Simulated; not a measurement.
# Sr4BPt: one candidate of a structure search, part 2 of 2

Aim: relax a trial structure of Sr4BPt and see where it ends.

DFT PBE, scalar-relativistic, plane waves, PAW. Earlier steps stand in the parts before.

### 4 Full relaxation

The end of the coarse run is made exact in the group found at a tolerance of 0.06 Å and reduced to its primitive cell.

input.yaml reads:

```yaml
crystal:
  lattice:
    - [0.0, 4.5536865245, 4.5536865245]
    - [4.5536865245, 0.0, 4.5536865245]
    - [4.5536865245, 4.5536865245, 0.0]
  atoms:
    - { symbol: Sr, position: [0.3745177206, 0.3745177206, 0.8764468381] }
    - { symbol: Sr, position: [0.8764468381, 0.3745177206, 0.3745177206] }
    - { symbol: Sr, position: [0.3745177206, 0.3745177206, 0.3745177206] }
    - { symbol: Sr, position: [0.3745177206, 0.8764468381, 0.3745177206] }
    - { symbol: B, position: [0.75, 0.75, 0.75] }
    - { symbol: Pt, position: [0.0, 0.0, 0.0] }
basis:
  ecutwfc: 420
kpoints:
  mp_grid: { grid: [8, 8, 8] }
hamiltonian:
  xc: pbe
scf:
  occupations: { method: gaussian, width: 0.1 }
output:
  forces: true
  stress: true
  eigenvalues: true
relax:
  adjacent_minimum: "off"
  f_tol: 0.01
  max_steps: 80
  cell: { stress_tol: 0.05 }
```

The run is started by

```
$ dft run input.yaml --threads 1 --pin off --max-ram 2048MiB --backend cpu --events-out ev --progress --plain --runs-dir out
```

Log:

```text
Warning: RAYON_NUM_THREADS=1 ignored (pool sized by the plan → 1); use --threads N
Engine: dft, x86_64-unknown-linux-gnu
Pseudopotentials: kind: paw
Pseudopotential: Sr, paw, valence charge 10, recommended cutoff 420 eV (normal), Sr.paw
Pseudopotential: B, paw, valence charge 3, recommended cutoff 420 eV (normal), B.paw
Pseudopotential: Pt, paw, valence charge 18, recommended cutoff 420 eV (normal), Pt.paw
Functional definition: PBE
  parameter kappa = 0.804
  parameter beta = 0.06672455060314922
  exchange = pbe_x(kappa = kappa, mu = beta*pi^2/3)
  correlation = pbe_c(beta = beta)
Crystal: 6 atoms, lattice volume = 188.851 Å³
Basis set: ecut = 420 eV, 3695 PW (Γ), exchange–correlation on 90×90×90 points (8 copies of the dense FFT grid, shifted against one another)
Bands: 37, of which v1, the nominal top of the filled ones, is band 31 counted from 1 (30 counted from 0)
Symmetry: 24 space group operations
Space group: F-43m (ITA 216), of the structure as read, at distance tolerance 5.7e-5 Å
k-points: 29 of 512 (time reversal used)
Non-local potential: Sr, projectors of the file, l = 0: 3, l = 1: 2, l = 2: 2
Non-local potential: B, projectors of the file, l = 0: 2, l = 1: 2, l = 2: 1
Non-local potential: Pt, projectors of the file, l = 0: 3, l = 1: 2, l = 2: 2, l = 3: 1
PAW form: soft (Blöchl's): semilocal exchange-correlation on the pseudo side does not see the compensation charge
PAW one-centre angular grid: Sr, 110 points (default); XC on 64 Gauss nodes
PAW one-centre angular grid: B, 110 points (default); XC on 64 Gauss nodes
PAW one-centre angular grid: Pt, 590 points (default); XC on 64 Gauss nodes
Initial density: superposition of atomic densities (neutral atoms: chi_scale 0, normalization atom), corrected by the library's trained network
Initial wavefunctions: pseudopotential atomic-orbital guess
Functional: x = pbe(κ = 0.804, μ = 0.2195149727645171), c = pbe(β = 0.06672455060314922)
SCF iter   1: F=—  HF=-26848.343165 eV  |F-HF|=—  |Δ(HF+E_count)|=         —  Δρ=6.26e-3  dr2=2.90e-1  ethr=1.77e-3  ⟨swp⟩=10.0  Hψ=5567  notcnv=0
preconditioner: auto → Kerker (q_TF=auto, 2.260 Å⁻¹)  [metal: Δε(μ)=0.019 eV  Ē_g=2.841 eV  σ=0.100 eV  W_gap=0.11  n_scr=26 (ndim 8)  ℏωp=12.4 eV  f_vac=0.000  D(μ)=7.18/eV (n_scr^D=58)]
SCF iter   2: F=—  HF=-26848.324357 eV  |F-HF|=—  |Δ(HF+E_count)|=   1.88e-2  Δρ=2.61e-3  dr2=3.76e-2  ethr=4.76e-4  ⟨swp⟩=1.4  Hψ=1325  notcnv=0  defer=1
SCF iter   3: F=—  HF=-26848.320905 eV  |F-HF|=—  |Δ(HF+E_count)|=   3.45e-3  Δρ=9.69e-4  dr2=3.96e-3  ethr=6.17e-5  ⟨swp⟩=2.0  Hψ=1143  notcnv=0  defer=1
SCF iter   4: F=—  HF=-26848.320488 eV  |F-HF|=—  |Δ(HF+E_count)|=   4.17e-4  Δρ=3.04e-4  dr2=3.22e-4  ethr=6.49e-6  ⟨swp⟩=2.4  Hψ=1524  notcnv=0  defer=1
SCF iter   5: F=—  HF=-26848.320475 eV  |F-HF|=—  |Δ(HF+E_count)|=   1.33e-5  Δρ=9.35e-5  dr2=2.74e-5  ethr=5.28e-7  ⟨swp⟩=2.6  Hψ=1787  notcnv=0  defer=1
SCF iter   6: F=—  HF=-26848.320654 eV  |F-HF|=—  |Δ(HF+E_count)|=   1.79e-4  Δρ=2.34e-5  dr2=1.83e-6  ethr=4.48e-8  ⟨swp⟩=2.0  Hψ=1421  notcnv=0  defer=3
SCF iter   7: F=—  HF=-26848.320654 eV  |F-HF|=—  |Δ(HF+E_count)|=   8.47e-8  Δρ=9.14e-6  dr2=2.76e-7  ethr=3.00e-9  ⟨swp⟩=2.0  Hψ=1699  notcnv=0  defer=3
SCF iter   8: F=-26848.320654 eV  HF=-26848.320654 eV  |F-HF|=4.15e-10  |Δ(HF+E_count)|=   1.39e-8  Δρ=1.74e-6  dr2=8.04e-9  ethr=1.64e-10  ⟨swp⟩=10.8  Hψ=4870  notcnv=0
SCF 1 converged in 8 iterations: F = -26848.320654 eV  dr2 = 8.04e-9
relax step   1: F+E_penalty+E_count = -26848.32065381 eV  Δ(F+E_penalty+E_count) = +0.000e0 eV  max|allowed force component| = 1.910e-2 eV/Å  Δτ_max = 0.0000 Å  P = +0.249 GPa  Ω = 188.851 Å³  (8 SCF iters, dr2 threshold 1.00e-7 eV, accepted)
Crystal: 6 atoms, lattice volume = 190.348 Å³
Basis set: ecut = 420 eV, 3719 PW (Γ), exchange–correlation on 90×90×90 points (8 copies of the dense FFT grid, shifted against one another)
Initial density: handed on by an earlier stage of this run
Initial wavefunctions: those handed on with the density
iter 1 solved again at ethr=2.89e-5 eV; its pass at ethr=3.10e-3 eV (dr2=1.76e-2 eV) is discarded
SCF iter   1: F=—  HF=-26848.324346 eV  |F-HF|=—  |Δ(HF+E_count)|=         —  Δρ=1.84e-3  dr2=1.95e-2  ethr=2.89e-5  ⟨swp⟩=2.0  Hψ=4409  notcnv=0
preconditioner: auto → Kerker (q_TF=auto, 2.257 Å⁻¹)  [metal: Δε(μ)=0.014 eV  Ē_g=2.876 eV  σ=0.100 eV  W_gap=0.08  n_scr=26 (ndim 8)  ℏωp=12.3 eV  f_vac=0.000  D(μ)=7.24/eV (n_scr^D=58)]
SCF iter   2: F=—  HF=-26848.322362 eV  |F-HF|=—  |Δ(HF+E_count)|=   1.98e-3  Δρ=6.23e-4  dr2=2.78e-3  ethr=2.89e-5  ⟨swp⟩=1.9  Hψ=1119  notcnv=0
SCF iter   3: F=—  HF=-26848.322036 eV  |F-HF|=—  |Δ(HF+E_count)|=   3.26e-4  Δρ=1.72e-4  dr2=1.14e-4  ethr=4.55e-6  ⟨swp⟩=2.0  Hψ=1263  notcnv=0
SCF iter   4: F=—  HF=-26848.322200 eV  |F-HF|=—  |Δ(HF+E_count)|=   1.64e-4  Δρ=5.53e-5  dr2=1.50e-5  ethr=1.87e-7  ⟨swp⟩=2.0  Hψ=1940  notcnv=0
SCF iter   5: F=—  HF=-26848.322199 eV  |F-HF|=—  |Δ(HF+E_count)|=   1.37e-6  Δρ=1.55e-5  dr2=8.17e-7  ethr=2.46e-8  ⟨swp⟩=2.0  Hψ=1301  notcnv=0
SCF iter   6: F=-26848.322199 eV  HF=-26848.322199 eV  |F-HF|=4.73e-8  |Δ(HF+E_count)|=   8.92e-8  Δρ=5.70e-6  dr2=1.01e-7  ethr=2.55e-10  ⟨swp⟩=7.6  Hψ=5006  notcnv=0
SCF 2 converged in 6 iterations: F = -26848.322199 eV  dr2 = 1.01e-7
relax step   2: F+E_penalty+E_count = -26848.32219866 eV  Δ(F+E_penalty+E_count) = -1.545e-3 eV  max|allowed force component| = 2.675e-2 eV/Å  Δτ_max = 0.0041 Å  P = +0.136 GPa  Ω = 190.348 Å³  energy of the carried Pulay correction = -1.408e-4 eV  (6 SCF iters, dr2 threshold 1.55e-7 eV, accepted)
Crystal: 6 atoms, lattice volume = 192.026 Å³
iter 1 solved again at ethr=3.24e-5 eV; its pass at ethr=3.10e-3 eV (dr2=1.98e-2 eV) is discarded
SCF iter   1: F=—  HF=-26848.325487 eV  |F-HF|=—  |Δ(HF+E_count)|=         —  Δρ=1.90e-3  dr2=2.16e-2  ethr=3.24e-5  ⟨swp⟩=1.0  Hψ=4144  notcnv=0
preconditioner: auto → Kerker (q_TF=auto, 2.254 Å⁻¹)  [metal: Δε(μ)=0.019 eV  Ē_g=2.862 eV  σ=0.100 eV  W_gap=0.11  n_scr=26 (ndim 8)  ℏωp=12.3 eV  f_vac=0.000  D(μ)=7.22/eV (n_scr^D=58)]
SCF iter   2: F=—  HF=-26848.323374 eV  |F-HF|=—  |Δ(HF+E_count)|=   2.11e-3  Δρ=6.78e-4  dr2=3.58e-3  ethr=3.24e-5  ⟨swp⟩=1.7  Hψ=1107  notcnv=0
SCF iter   3: F=—  HF=-26848.322960 eV  |F-HF|=—  |Δ(HF+E_count)|=   4.13e-4  Δρ=1.85e-4  dr2=1.61e-4  ethr=5.86e-6  ⟨swp⟩=2.0  Hψ=1250  notcnv=0
SCF iter   4: F=—  HF=-26848.322921 eV  |F-HF|=—  |Δ(HF+E_count)|=   3.93e-5  Δρ=6.87e-5  dr2=2.06e-5  ethr=2.63e-7  ⟨swp⟩=2.1  Hψ=1939  notcnv=0
SCF iter   5: F=—  HF=-26848.323065 eV  |F-HF|=—  |Δ(HF+E_count)|=   1.44e-4  Δρ=1.80e-5  dr2=9.52e-7  ethr=3.37e-8  ⟨swp⟩=2.0  Hψ=1273  notcnv=0
SCF iter   6: F=—  HF=-26848.323065 eV  |F-HF|=—  |Δ(HF+E_count)|=   6.21e-8  Δρ=5.63e-6  dr2=1.23e-7  ethr=1.56e-9  ⟨swp⟩=2.0  Hψ=1626  notcnv=0
SCF iter   7: F=-26848.323065 eV  HF=-26848.323065 eV  |F-HF|=4.07e-10  |Δ(HF+E_count)|=   4.49e-9  Δρ=1.08e-6  dr2=3.01e-9  ethr=7.58e-11  ⟨swp⟩=6.7  Hψ=4544  notcnv=0
SCF 3 converged in 7 iterations: F = -26848.323065 eV  dr2 = 3.01e-9
relax step   3: F+E_penalty+E_count = -26848.32306471 eV  Δ(F+E_penalty+E_count) = -8.661e-4 eV  max|allowed force component| = 4.514e-3 eV/Å  Δτ_max = 0.0021 Å  P = +0.017 GPa  Ω = 192.026 Å³  energy of the carried Pulay correction = -2.974e-4 eV  (7 SCF iters, dr2 threshold 4.63e-8 eV, accepted)
Initial wavefunctions: pseudopotential atomic-orbital guess (no wavefunctions were taken with the density)
iter 1 solved again at ethr=1.67e-5 eV; its pass at ethr=3.10e-3 eV (dr2=1.02e-2 eV) is discarded
SCF iter   1: F=—  HF=-26848.323215 eV  |F-HF|=—  |Δ(HF+E_count)|=         —  Δρ=3.41e-5  dr2=2.83e-7  ethr=1.67e-5  ⟨swp⟩=3.0  Hψ=7725  notcnv=0
eigensolver tolerance schedule: the retry pair's looser diagonalisation over-reported the residual by 36062.83 of it (diagonalisation noise at an unbounded share of the residual, at the tolerance the schedule requests for it); recorded, not acted on — ethr = c·dr2/N_el stays at c = 1.0e-1
preconditioner: auto → Kerker (q_TF=auto, 2.254 Å⁻¹)  [metal: Δε(μ)=0.022 eV  Ē_g=2.830 eV  σ=0.100 eV  W_gap=0.12  n_scr=26 (ndim 8)  ℏωp=12.3 eV  f_vac=0.000  D(μ)=7.21/eV (n_scr^D=58)]
SCF iter   2: F=—  HF=-26848.323359 eV  |F-HF|=—  |Δ(HF+E_count)|=   1.44e-4  Δρ=1.64e-5  dr2=5.46e-8  ethr=4.64e-10  ⟨swp⟩=4.0  Hψ=3233  notcnv=0
SCF iter   3: F=—  HF=-26848.323362 eV  |F-HF|=—  |Δ(HF+E_count)|=   3.21e-6  Δρ=8.33e-6  dr2=1.29e-8  ethr=8.96e-11  ⟨swp⟩=2.0  Hψ=1935  notcnv=0
SCF iter   4: F=—  HF=-26848.323364 eV  |F-HF|=—  |Δ(HF+E_count)|=   1.12e-6  Δρ=7.15e-7  dr2=3.84e-10  ethr=2.11e-11  ⟨swp⟩=2.0  Hψ=1967  notcnv=0
SCF iter   5: F=—  HF=-26848.323364 eV  |F-HF|=—  |Δ(HF+E_count)|=   6.19e-9  Δρ=1.58e-7  dr2=6.32e-11  ethr=1.00e-12  ⟨swp⟩=2.0  Hψ=1357  notcnv=0
SCF iter   6: F=-26848.323364 eV  HF=-26848.323364 eV  |F-HF|=3.64e-12  |Δ(HF+E_count)|=  2.18e-11  Δρ=3.83e-8  dr2=3.52e-12  ethr=1.00e-12  ⟨swp⟩=6.5  Hψ=4381  notcnv=0
SCF 4 converged in 6 iterations: F = -26848.323364 eV  dr2 = 3.52e-12
relax step   4: F+E_penalty+E_count = -26848.32336360 eV  Δ(F+E_penalty+E_count) = -2.989e-4 eV  max|allowed force component| = 4.510e-3 eV/Å  Δτ_max = 0.0000 Å  P = +0.018 GPa  Ω = 192.026 Å³  stress off target by 1.76e-2 GPa  SCF on the basis re-selected at this cell (its energy is not comparable with the rows above)  (6 SCF iters)
basis re-selected at this cell: Δ(F+E_penalty+E_count) = -2.989e-4 eV, ΔP = +0.000 GPa vs the last step (what re-selecting the basis moved, of the pressure what is left beyond the Pulay correction that the steps carried, after the strain that the cell walked since its last selection, with what the two solves' SCF thresholds leave and, on support functions, any second-order correction that the steps lacked; it is no measure of the basis error at this ecutwfc). This SCF's stress stands 1.76e-2 GPa from its target on what of the cell is left free (relax.cell.stress_tol is 5.00e-2 GPa) and its largest allowed force component is 4.51e-3 eV/Å (relax.f_tol is 1.00e-2 eV/Å): within both
SCF converged after 6 iterations
Free energy (F): -26848.323364 eV
Harris-Foulkes:  -26848.323364 eV  (|F-HF|=3.64e-12)
Internal energy: -26848.287292 eV  (E = F + TS)
E sigma→0 (E₀):  -26848.305328 eV
Entropy (-TS):   -0.036072 eV (-6.012 meV/atom)
Fermi energy:    7.807174 eV
--- Per-component energies (eV) ---
  E_band       = -790.651777
  E_kinetic    = 1653.630845
  E_local      = -5714.236617  (includes V_loc(G=0)·N_el)
  E_nonlocal   = 1024.037732
  E_hartree    = 1839.376065
  E_xc         = -979.374576
  E_vxc        = -978.869422  (∫ρ·V_xc dr)
  E_paw        = -20311.444309  (= ΣΔE_a)
  E_vpaw       = -453.966612  (= ΣTr[D̂ρ^β])
  E_aug_tail   = 0.000191  (compensation charges beyond the density's cutoff)
  E_ewald      = -4360.276623
  E_smearing   = -0.036072  (= −TS)
  E_closure    = 0.000000  (closes the sum)
  Σ components = -26848.323364   (vs F -26848.323364, Δ=0.00e0)
--- Forces (eV/Å), atoms counted from 1 ---
  atom   1  Sr     0.00450958     0.00450958    -0.00450958
  atom   2  Sr    -0.00450958     0.00450958     0.00450958
  atom   3  Sr    -0.00450958    -0.00450958    -0.00450958
  atom   4  Sr     0.00450958    -0.00450958     0.00450958
  atom   5  B      0.00000000     0.00000000     0.00000000
  atom   6  Pt    -0.00000000     0.00000000    -0.00000000
  max |Σ_I F_I| component: 6.10e-17 eV/Å
--- Stress (GPa, compression-positive) ---
        0.017563      -0.000000      -0.000000
       -0.000000       0.017563       0.000000
       -0.000000       0.000000       0.017563
  P = ⅓ Tr σ = 0.0176 GPa (0.176 kbar)
--- Band table (eV; the first three rows and the last of 29) ---
  k-point 0: bands = ["-89.2027", "-43.4212", "-43.4212", "-43.4212", "-28.5801", "-28.3100", "-28.3100", "-28.3100", "-11.8571", "-10.9396", "-10.9396", "-10.9396", "-10.6437", "-10.6437", "-9.9921", "-9.9921", "-9.9921", "-9.8559", "-9.8559", "-9.8559", "2.3956", "5.1067", "5.9908", "6.0549", "6.0549", "6.0549", "6.2250", "6.2250", "7.0409", "7.0409", "7.0409", "8.0801", "8.0801", "8.0801", "9.3266", "9.3266", "9.5718"]
  k-point 1: bands = ["-89.2027", "-43.4212", "-43.4212", "-43.4212", "-28.5727", "-28.3179", "-28.3100", "-28.3100", "-11.8158", "-10.9302", "-10.9200", "-10.9200", "-10.6345", "-10.6345", "-10.0184", "-10.0184", "-9.9920", "-9.9250", "-9.8641", "-9.8641", "2.4581", "5.0817", "5.8975", "6.0568", "6.0568", "6.1101", "6.2188", "6.2188", "7.1180", "7.1180", "7.3712", "7.9585", "8.1283", "8.1283", "9.3034", "9.3034", "9.3734"]
  k-point 2: bands = ["-89.2027", "-43.4212", "-43.4212", "-43.4212", "-28.5527", "-28.3393", "-28.3101", "-28.3101", "-11.7078", "-10.8942", "-10.8733", "-10.8733", "-10.5989", "-10.5989", "-10.1129", "-10.1027", "-10.1027", "-9.9918", "-9.8760", "-9.8760", "2.6167", "4.9628", "5.9549", "6.0631", "6.0631", "6.1833", "6.2022", "6.2022", "7.3232", "7.3232", "7.6256", "8.0454", "8.2431", "8.2431", "9.2609", "9.2609", "9.2842"]
  k-point 28: bands = ["-89.2027", "-43.4212", "-43.4212", "-43.4212", "-28.4518", "-28.4434", "-28.3104", "-28.3104", "-11.1647", "-11.1375", "-10.6931", "-10.6838", "-10.4739", "-10.4518", "-10.4341", "-10.4245", "-10.1428", "-10.1427", "-10.0131", "-10.0131", "2.9495", "5.1477", "5.8411", "6.0654", "6.1511", "6.1631", "6.2264", "6.7144", "6.8501", "7.8954", "8.0531", "8.1295", "8.7366", "9.0308", "9.1165", "9.1912", "9.6574"]
--- Relaxed structure (3 steps of the walk, 3 accepted, 1 SCFs on fresh bases) ---
  F+E_penalty+E_count = -26848.32336360 eV   max|allowed force component| = 4.510e-3 eV/Å   (the final SCF, on the basis selected at the relaxed cell)
  cell:  # Å, volume = 192.0262 Å³
    - [-1.2738430082239067e-35, 4.579065240936994, 4.579065240936994]
    - [4.579065240936994, 2.5094707262010784e-33, 4.579065240936994]
    - [4.579065240936994, 4.579065240936994, 1.8598107920068906e-33]
  atoms:
    - { symbol: Sr, position: [0.37464651395049586, 0.37464651395049586, 0.8760604581485124] }
    - { symbol: Sr, position: [0.8760604581485124, 0.37464651395049586, 0.37464651395049586] }
    - { symbol: Sr, position: [0.37464651395049586, 0.37464651395049586, 0.37464651395049586] }
    - { symbol: Sr, position: [0.37464651395049586, 0.8760604581485124, 0.37464651395049586] }
    - { symbol: B, position: [0.75, 0.75, 0.75] }
    - { symbol: Pt, position: [-1.8491812411879593e-17, -1.8491812411879587e-17, -1.8531494625643905e-17] }
```

It took 34 s on 1 thread of Intel Xeon 6975P-C (Granite Rapids), shared host; peak memory 0.55 GiB.

The steps of the relaxation:

```
step  E - E(step 1) (eV/cell)  largest force component (eV/Å)  pressure (GPa)  volume (Å³)
   1                   0.0000                          0.0191            0.25       188.85
   2                  -0.0015                          0.0267            0.14       190.35
   3                  -0.0024                          0.0045            0.02       192.03
   4                  -0.0027                          0.0045            0.02       192.03
```

Step 1 is the start. Step 4 repeats the geometry before it on a plane-wave basis chosen anew for that cell, so its energy need not be comparable with the rows above.

Lengths and angles in the start's conventional setting:

|  | before | after | change |
| --- | --- | --- | --- |
| a (Å) | 9.107 | 9.158 | +0.6 % |
| b (Å) | 9.107 | 9.158 | +0.6 % |
| c (Å) | 9.107 | 9.158 | +0.6 % |
| volume (Å³/atom) | 31.48 | 32.00 | +1.7 % |
| shortest distance (Å) | 3.208 | 3.229 | +0.7 % |
| space group (0.01 Å) | F-43m | F-43m | same |

Forces and stress were held to the start's 24 operations: a distortion of lower symmetry was not tested.

### 5 Changing settings: mp_grid.grid [5, 5, 5]

input.yaml reads:

```yaml
crystal:
  lattice:
    - [0.0, 4.5790652409, 4.5790652409]
    - [4.5790652409, 0.0, 4.5790652409]
    - [4.5790652409, 4.5790652409, 0.0]
  atoms:
    - { symbol: Sr, position: [0.374646514, 0.374646514, 0.8760604581] }
    - { symbol: Sr, position: [0.8760604581, 0.374646514, 0.374646514] }
    - { symbol: Sr, position: [0.374646514, 0.374646514, 0.374646514] }
    - { symbol: Sr, position: [0.374646514, 0.8760604581, 0.374646514] }
    - { symbol: B, position: [0.75, 0.75, 0.75] }
    - { symbol: Pt, position: [0.0, 0.0, 0.0] }
basis:
  ecutwfc: 420
kpoints:
  mp_grid: { grid: [5, 5, 5] }
hamiltonian:
  xc: pbe
scf:
  occupations: { method: gaussian, width: 0.1 }
output:
  forces: true
  eigenvalues: true
  stress: true
```

The run is started by

```
$ dft run input.yaml --threads 1 --pin off --max-ram 2048MiB --backend cpu --events-out ev --progress --plain --runs-dir out
```

Log (excerpt; [...] marks lines left out):

```text
Warning: RAYON_NUM_THREADS=1 ignored (pool sized by the plan → 1); use --threads N
[...]
[... 5 set-up lines as earlier in the session ...]
[...]
Crystal: 6 atoms, lattice volume = 192.026 Å³
Basis set: ecut = 420 eV, 3719 PW (Γ), exchange–correlation on 90×90×90 points (8 copies of the dense FFT grid, shifted against one another)
Bands: 37, of which v1, the nominal top of the filled ones, is band 31 counted from 1 (30 counted from 0)
[... 1 set-up line as earlier in the session ...]
Space group: F-43m (ITA 216), of the structure as read, at distance tolerance 5.8e-5 Å
k-points: 10 of 125 (time reversal used)
[...]
SCF iter   8: F=-26848.319067 eV  HF=-26848.319067 eV  |F-HF|=1.49e-10  |Δ(HF+E_count)|=   1.89e-8  Δρ=1.71e-6  dr2=7.64e-9  ethr=1.64e-10  ⟨swp⟩=10.4  Hψ=1635  notcnv=0
[...]
SCF converged after 8 iterations
Free energy (F): -26848.319067 eV
[...]
E sigma→0 (E₀):  -26848.301161 eV
Entropy (-TS):   -0.035811 eV (-5.969 meV/atom)
Fermi energy:    7.775909 eV
[...]
--- Forces (eV/Å), atoms counted from 1 ---
  atom   1  Sr     0.01327899     0.01327899    -0.01327899
  atom   2  Sr    -0.01327899     0.01327899     0.01327899
  atom   3  Sr    -0.01327899    -0.01327899    -0.01327899
  atom   4  Sr     0.01327899    -0.01327899     0.01327899
  atom   5  B     -0.00000000     0.00000000    -0.00000000
  atom   6  Pt     0.00000000    -0.00000000    -0.00000000
[...]
--- Stress (GPa, compression-positive) ---
        0.131092       0.000000      -0.000000
       -0.000000       0.131092       0.000000
       -0.000000       0.000000       0.131092
  P = ⅓ Tr σ = 0.1311 GPa (1.311 kbar)
--- Band table (eV; the first three rows and the last of 10) ---
[...]
```

Wall time 3.2 s (1 thread of Intel Xeon 6975P-C (Granite Rapids), shared host); peak memory 0.45 GiB.

| run | ending | energy change | pressure (GPa) | gap (eV) | force (eV/Å) | cycles | time |
| --- | --- | --- | --- | --- | --- | --- | --- |
| step 4 | converged | 0 | 0.0 | 0.00 | 0.01 | - | 34 s |
| variant | converged | +0.7 meV/atom | 0.1 | 0.00 | 0.02 | 8 | 3.2 s |

Changing the k-point mesh moves the energy by +0.7 meV/atom. The energy is not variational in the mesh, so the sign tells nothing.

### 6 Results

The summary covers parts 1 to 2. Changes of volume or cell count from the first structure of part 1.

| quantity | value |
| --- | --- |
| symmetry at the end (tolerance 0.05 Å) | space group F-43m (No. 216) |
| conventional cell | a = 9.158 Å, b = 9.158 Å, c = 9.158 Å, α = 90.00°, β = 90.00°, γ = 90.00° |
| volume | 32.00 Å³/atom |
| energy over the elements | +1.25 eV/atom |
| gap on the mesh | none (metal) |

**Reading.** The space group F-43m (No. 216) is kept, and the volume per atom grows by 43.7 % from the first guess. The formation energy is positive, so the separate elements lie lower. No finished test with a distortion of lower symmetry is shown, so the end may be a saddle point. Spin-orbit coupling is left out for Pt.
